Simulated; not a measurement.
# AsH2+ (singlet): correlated methods under varied settings at distance As1–H3 = 5.294 Å, part 2 of 2

Gaussian basis; the settings change from run to run.

## Step 9: CCSDT on RHF/cc-pVDZ

in.yaml reads:

```yaml
crystal:
  periodic: [false, false, false]
  atoms:
    - {symbol: As, position_ang: [0.000000, -0.062681, -0.035161]}
    - {symbol: H, position_ang: [0.000000, 1.010018, -1.126060]}
    - {symbol: H, position_ang: [0.000000, 3.649112, 3.739628]}
basis:
  gaussian: {orbitals: cc-pVDZ}
total_charge: 1
magnetization: {spin_polarized: false}
correlation: {method: ccsdt, electrons: outside_noble_gas, diis_vectors: 2}
output: {forces: true}
```

Run with:

```
> dft run in.yaml --threads 1 --pin off --events-out ev --progress --plain --max-ram 2393MiB
```

The log of the run:

```text
Functional definition: HF
  name "HF"
  cite "Fock, Z. Phys. 61, 126 (1930) doi:10.1007/BF01340294"
  parent pbe
  exchange = exact_x
  correlation = 0
651 factors; integrals over basis functions are off by at most 1.1e-7 eV
mean field evaluation 1: about -60808.0188 eV, gradient 1.1e1 eV
mean field evaluation 2: about -60808.0254 eV, gradient 1.1e1 eV
mean field evaluation 4: about -60809.1562 eV, gradient 5.4e0 eV
mean field evaluation 8: about -60809.5054 eV, gradient 8.4e0 eV
mean field evaluation 16: about -60810.0354 eV, gradient 2.5e-6 eV
mean field evaluation 32: about -60810.0354 eV, gradient 6.0e-6 eV
mean field evaluation 64: about -60809.9701 eV, gradient 2.4e-1 eV
mean field evaluation 96: about -60801.2044 eV, gradient 2.0e-3 eV
mean field -60810.03537537 eV, -2234.7275815226 hartree, gradient 2.5e-6 eV, S^2 0.000000; 6 other end points of the search recorded, 0 dependent functions left out; unrestricted orbitals would lower it
mean field evaluation 128: about -60814.5718 eV, gradient 1.7e-4 eV
mean field evaluation 160: about -60814.5696 eV, gradient 4.7e-1 eV
mean field evaluation 192: about -60814.5697 eV, gradient 4.7e-1 eV
mean field evaluation 224: about -60814.5719 eV, gradient 4.8e-3 eV
determinant -60810.03537537 eV, -2234.7275815226 hartree, with singles and doubles -60815.42373929 eV, -2234.9256002440 hartree
determinant -60808.30740466 eV, -2234.6640797700 hartree, with no singles and doubles
determinant -60808.16395567 eV, -2234.6588081169 hartree, with no singles and doubles
mean field evaluation 256: about -60810.0354 eV, gradient 2.2e-4 eV
mean field evaluation 288: about -60814.5719 eV, gradient 5.1e-3 eV
mean field evaluation 320: about -60810.0354 eV, gradient 3.4e-4 eV
mean field evaluation 352: about -60814.5655 eV, gradient 1.4e-1 eV
mean field evaluation 384: about -60814.5718 eV, gradient 4.8e-3 eV
mean field evaluation 416: about -60814.5719 eV, gradient 2.3e-4 eV
mean field evaluation 448: about -60814.5720 eV, gradient 1.9e-2 eV
mean field evaluation 480: about -60812.2275 eV, gradient 7.9e-1 eV
unrestricted determinant -60814.57206566 eV, -2234.8943018154 hartree, S^2 1.0101
14 core orbitals not correlated: weight in the atoms' cores, before any rotation towards them, 1.000 or more for the frozen orbitals, at most 0.000 for the correlated occupied ones
reference -60810.03537537 eV, -2234.7275815226 hartree; 3, 3 occupied and 20, 20 virtual orbitals, 651 factors
second order -5.52643468 eV of doubles, -0.00000000 eV of singles
cycle   1  -3.57214491 eV  change    -1.1e0 eV  update   1.6e-1
cycle   2  -4.28372503 eV  change   -7.1e-1 eV  update   1.5e-1
cycle   3  -4.79546017 eV  change   -5.1e-1 eV  update   1.4e-1
cycle   4  -5.19980477 eV  change   -4.0e-1 eV  update   1.3e-1
cycle   5  -5.53209769 eV  change   -3.3e-1 eV  update   1.2e-1
cycle   6  -5.80847265 eV  change   -2.8e-1 eV  update   1.0e-1
cycle   7  -6.03754075 eV  change   -2.3e-1 eV  update   8.9e-2
cycle   8  -6.22550564 eV  change   -1.9e-1 eV  update   7.4e-2
cycle   9  -6.37788266 eV  change   -1.5e-1 eV  update   6.1e-2
cycle  10  -6.98129208 eV  change   -6.0e-1 eV  update   4.9e-2
cycle  11  -7.00651109 eV  change   -2.5e-2 eV  update   1.1e-2
cycle  12  -6.92969509 eV  change    7.7e-2 eV  update   1.6e-2
cycle  13  -6.93042301 eV  change   -7.3e-4 eV  update   2.1e-3
cycle  14  -6.93601912 eV  change   -5.6e-3 eV  update   1.4e-3
cycle  15  -6.93689931 eV  change   -8.8e-4 eV  update   6.7e-4
cycle  16  -6.93598173 eV  change    9.2e-4 eV  update   4.7e-4
cycle  17  -6.93589422 eV  change    8.8e-5 eV  update   2.4e-4
cycle  18  -6.93573720 eV  change    1.6e-4 eV  update   1.1e-4
cycle  19  -6.93575014 eV  change   -1.3e-5 eV  update   6.7e-5
cycle  20  -6.93571045 eV  change    4.0e-5 eV  update   4.6e-5
cycle  21  -6.93570677 eV  change    3.7e-6 eV  update   3.3e-5
cycle  22  -6.93566192 eV  change    4.5e-5 eV  update   2.3e-5
cycle  23  -6.93566246 eV  change   -5.4e-7 eV  update   1.3e-5
cycle  24  -6.93564868 eV  change    1.4e-5 eV  update   7.9e-6
cycle  25  -6.93564497 eV  change    3.7e-6 eV  update   5.5e-6
cycle  26  -6.93563747 eV  change    7.5e-6 eV  update   3.7e-6
cycle  27  -6.93563785 eV  change   -3.8e-7 eV  update   2.2e-6
cycle  28  -6.93563528 eV  change    2.6e-6 eV  update   1.5e-6
cycle  29  -6.93563520 eV  change    8.1e-8 eV  update   1.0e-6
cycle  30  -6.93563513 eV  change    6.6e-8 eV  update   7.1e-7
cycle  31  -6.93563633 eV  change   -1.2e-6 eV  update   4.8e-7
cycle  32  -6.93563661 eV  change   -2.8e-7 eV  update   2.8e-7
cycle  33  -6.93563720 eV  change   -5.9e-7 eV  update   1.9e-7
cycle  34  -6.93563750 eV  change   -3.1e-7 eV  update   1.5e-7
cycle  35  -6.93563784 eV  change   -3.3e-7 eV  update   1.1e-7
cycle  36  -6.93563786 eV  change   -2.4e-8 eV  update   7.3e-8
cycle  37  -6.93563794 eV  change   -7.4e-8 eV  update   4.6e-8
cycle  38  -6.93563792 eV  change    2.0e-8 eV  update   3.0e-8
WARN: these amplitudes may be one of several solutions (largest doubles amplitude 1.19, level shift 9.81 eV)
the calculation of the forces begins
Total energy: -60816.97101329 eV, -2234.9824615149 hartree
Atom 0 at     0.000000    -0.062681    -0.035161 Å, force    -0.000000    -0.113974     0.117661 eV/Å
Atom 1 at     0.000000     1.010018    -1.126060 Å, force     0.000000     0.114857    -0.116746 eV/Å
Atom 2 at     0.000000     3.649112     3.739628 Å, force     0.000000    -0.000883    -0.000915 eV/Å
Dipole moment:    -0.000000    -0.000439    -0.212601 e Å
```

Run time: 10 s. Hardware: 1 thread of Arm Neoverse V1, shared host.

From the report: correlation -6.9356 eV; T1 0.189; largest double amplitude 1.19. The report flags that the cluster equations may have other roots.

## Step 10: CCSD on RHF/aug-cc-pVDZ

in.yaml reads:

```yaml
crystal:
  periodic: [false, false, false]
  atoms:
    - {symbol: As, position_ang: [0.000000, -0.062681, -0.035161]}
    - {symbol: H, position_ang: [0.000000, 1.010018, -1.126060]}
    - {symbol: H, position_ang: [0.000000, 3.649112, 3.739628]}
basis:
  gaussian: {orbitals: aug-cc-pVDZ, fitting: {mean_field: def2-universal-jkfit}, point_charges: [{charge: 0.50, position_ang: [4.991, 0.684, 0.434]}]}
total_charge: 1
magnetization: {spin_polarized: false}
correlation: {method: ccsd, electrons: valence, diis_vectors: 12}
```

The command is unchanged.

The log of the run:

```text
Functional definition: HF
  name "HF"
  cite "Fock, Z. Phys. 61, 126 (1930) doi:10.1007/BF01340294"
  parent pbe
  exchange = exact_x
  correlation = 0
302 factors; integrals over basis functions are off by at most 7.5e-1 eV
mean field evaluation 1: about -60806.8379 eV, gradient 1.1e1 eV
mean field evaluation 2: about -60795.6888 eV, gradient 2.9e1 eV
mean field evaluation 4: about -60796.8039 eV, gradient 2.6e1 eV
mean field evaluation 8: about -60807.2266 eV, gradient 4.7e0 eV
mean field evaluation 16: about -60806.8389 eV, gradient 1.1e1 eV
mean field evaluation 32: about -60808.7288 eV, gradient 2.6e0 eV
mean field evaluation 64: about -60807.3017 eV, gradient 4.8e-1 eV
mean field evaluation 96: about -60807.4177 eV, gradient 1.4e-1 eV
mean field -60808.85498922 eV, -2234.6842031314 hartree, gradient 1.4e-6 eV, S^2 0.000000; 6 other end points of the search recorded, 0 dependent functions left out; unrestricted orbitals would lower it
mean field evaluation 128: about -60808.7684 eV, gradient 9.1e-1 eV
mean field evaluation 160: about -60813.1963 eV, gradient 1.3e-1 eV
mean field evaluation 192: about -60808.8402 eV, gradient 1.5e-1 eV
mean field evaluation 224: about -60813.2405 eV, gradient 5.5e-2 eV
mean field evaluation 256: about -60813.2373 eV, gradient 4.9e-1 eV
mean field evaluation 288: about -60808.7580 eV, gradient 2.7e0 eV
determinant -60808.85498922 eV, -2234.6842031314 hartree, with singles and doubles -60814.57648471 eV, -2234.8944642127 hartree
determinant -60807.44525766 eV, -2234.6323964522 hartree, with no singles and doubles
determinant -60807.28370762 eV, -2234.6264595978 hartree, with no singles and doubles
unrestricted determinant -60813.24083790 eV, -2234.8453800977 hartree, S^2 1.0112
9 core orbitals not correlated: weight in the atoms' cores, before any rotation towards them, 1.000 or more for the frozen orbitals, at most 0.000 for the correlated occupied ones
reference -60808.85498922 eV, -2234.6842031314 hartree; 8, 8 occupied and 37, 37 virtual orbitals, 302 factors
second order -5.70524084 eV of doubles, -0.00000000 eV of singles
cycle   1  -4.05494758 eV  change    -1.1e0 eV  update   1.6e-1
cycle   2  -4.69500171 eV  change   -6.4e-1 eV  update   1.4e-1
cycle   3  -5.12340749 eV  change   -4.3e-1 eV  update   1.3e-1
cycle   4  -5.45305475 eV  change   -3.3e-1 eV  update   1.2e-1
cycle   5  -5.72149516 eV  change   -2.7e-1 eV  update   1.1e-1
cycle   6  -5.94481625 eV  change   -2.2e-1 eV  update   9.6e-2
cycle   7  -6.13052086 eV  change   -1.9e-1 eV  update   8.2e-2
cycle   8  -6.28361221 eV  change   -1.5e-1 eV  update   6.8e-2
cycle   9  -6.40832307 eV  change   -1.2e-1 eV  update   5.6e-2
cycle  10  -6.90769191 eV  change   -5.0e-1 eV  update   4.5e-2
cycle  11  -6.93135249 eV  change   -2.4e-2 eV  update   9.7e-3
cycle  12  -6.79580215 eV  change    1.4e-1 eV  update   1.5e-2
cycle  13  -6.81678751 eV  change   -2.1e-2 eV  update   1.5e-2
cycle  14  -6.84888026 eV  change   -3.2e-2 eV  update   1.1e-2
cycle  15  -6.86094773 eV  change   -1.2e-2 eV  update   4.0e-3
cycle  16  -6.86060496 eV  change    3.4e-4 eV  update   1.5e-3
cycle  17  -6.85400095 eV  change    6.6e-3 eV  update   1.6e-3
cycle  18  -6.84332255 eV  change    1.1e-2 eV  update   3.1e-3
cycle  19  -6.85294633 eV  change   -9.6e-3 eV  update   5.5e-3
cycle  20  -6.84948113 eV  change    3.5e-3 eV  update   3.6e-3
cycle  21  -6.86407364 eV  change   -1.5e-2 eV  update   2.2e-3
cycle  22  -6.87828260 eV  change   -1.4e-2 eV  update   1.5e-3
cycle  23  -6.87036541 eV  change    7.9e-3 eV  update   1.6e-3
cycle  24  -6.87091194 eV  change   -5.5e-4 eV  update   9.5e-5
cycle  25  -6.87094929 eV  change   -3.7e-5 eV  update   3.4e-5
cycle  26  -6.87097037 eV  change   -2.1e-5 eV  update   1.8e-5
cycle  27  -6.87096349 eV  change    6.9e-6 eV  update   9.1e-6
cycle  28  -6.87095280 eV  change    1.1e-5 eV  update   4.4e-6
WARN: these amplitudes may be one of several solutions (largest doubles amplitude 1.10, level shift 8.96 eV)
Total energy: -60815.72594201 eV, -2234.9367059893 hartree
```

Run time: 6 s. Hardware: 1 thread of Arm Neoverse V1, shared host.

From the report: correlation -6.8710 eV; T1 0.116; largest double amplitude 1.10. The report flags that the cluster equations may have other roots.

## Step 11: The runs in one table

Where basis and cores are those of an earlier FCI/cc-pVDZ run (-60816.9753 eV), and the records show the same count of frozen orbitals and kind of state, the miss against it is given; a blank cell means that this couldn't be shown. † marks a result that the program doubts.

```csv
level,correlated,functions,energy (eV),from FCI (meV),time
CISD/cc-pVDZ,valence,37,-60815.8615,,1.1 s
CISDT/6-31G,outside noble gas,33,-60806.5116,,0.87 s
"NEVPT2(2,8)/cc-pVDZ (lowest root of an average)",outside noble gas,37,-60816.2221,,4.3 s
HF/cc-pVDZ (beside a point charge),,37,-60809.8672,,1.4 s
"NEVPT2(2,6)/cc-pVDZ (excited root 2 of an average)",all,37,-60811.8560,,2 s
CCSD on RHF/cc-pVDZ †,valence,37,-60816.9928,,5.5 s
"CASSCF(8,5)/6-31G*",,39,-60807.2339,,0.51 s
CCSDT on RHF/cc-pVDZ †,outside noble gas,37,-60816.9710,4.2,10 s
CCSD on RHF/aug-cc-pVDZ (beside a point charge) †,valence,54,-60815.7259,,6 s
```

## Step 12: Outcome

This closing draws on all 2 parts.

```
quantity                         value
    runs                             9
quickest    CASSCF(8,5)/6-31G*, 0.51 s
 slowest  CCSDT on RHF/cc-pVDZ †, 10 s
```

Total energies in different bases, with other cores or another treatment of relativity can't be set against each other. «valence» and «outside noble gas» are the program's key words; the logs give how many orbitals each freezes, and for Ga to Kr the 3d shell needn't follow the word's plain sense. CCSDT on RHF/cc-pVDZ † took 20 times as long as CASSCF(8,5)/6-31G*; the jobs differ in more than the method.
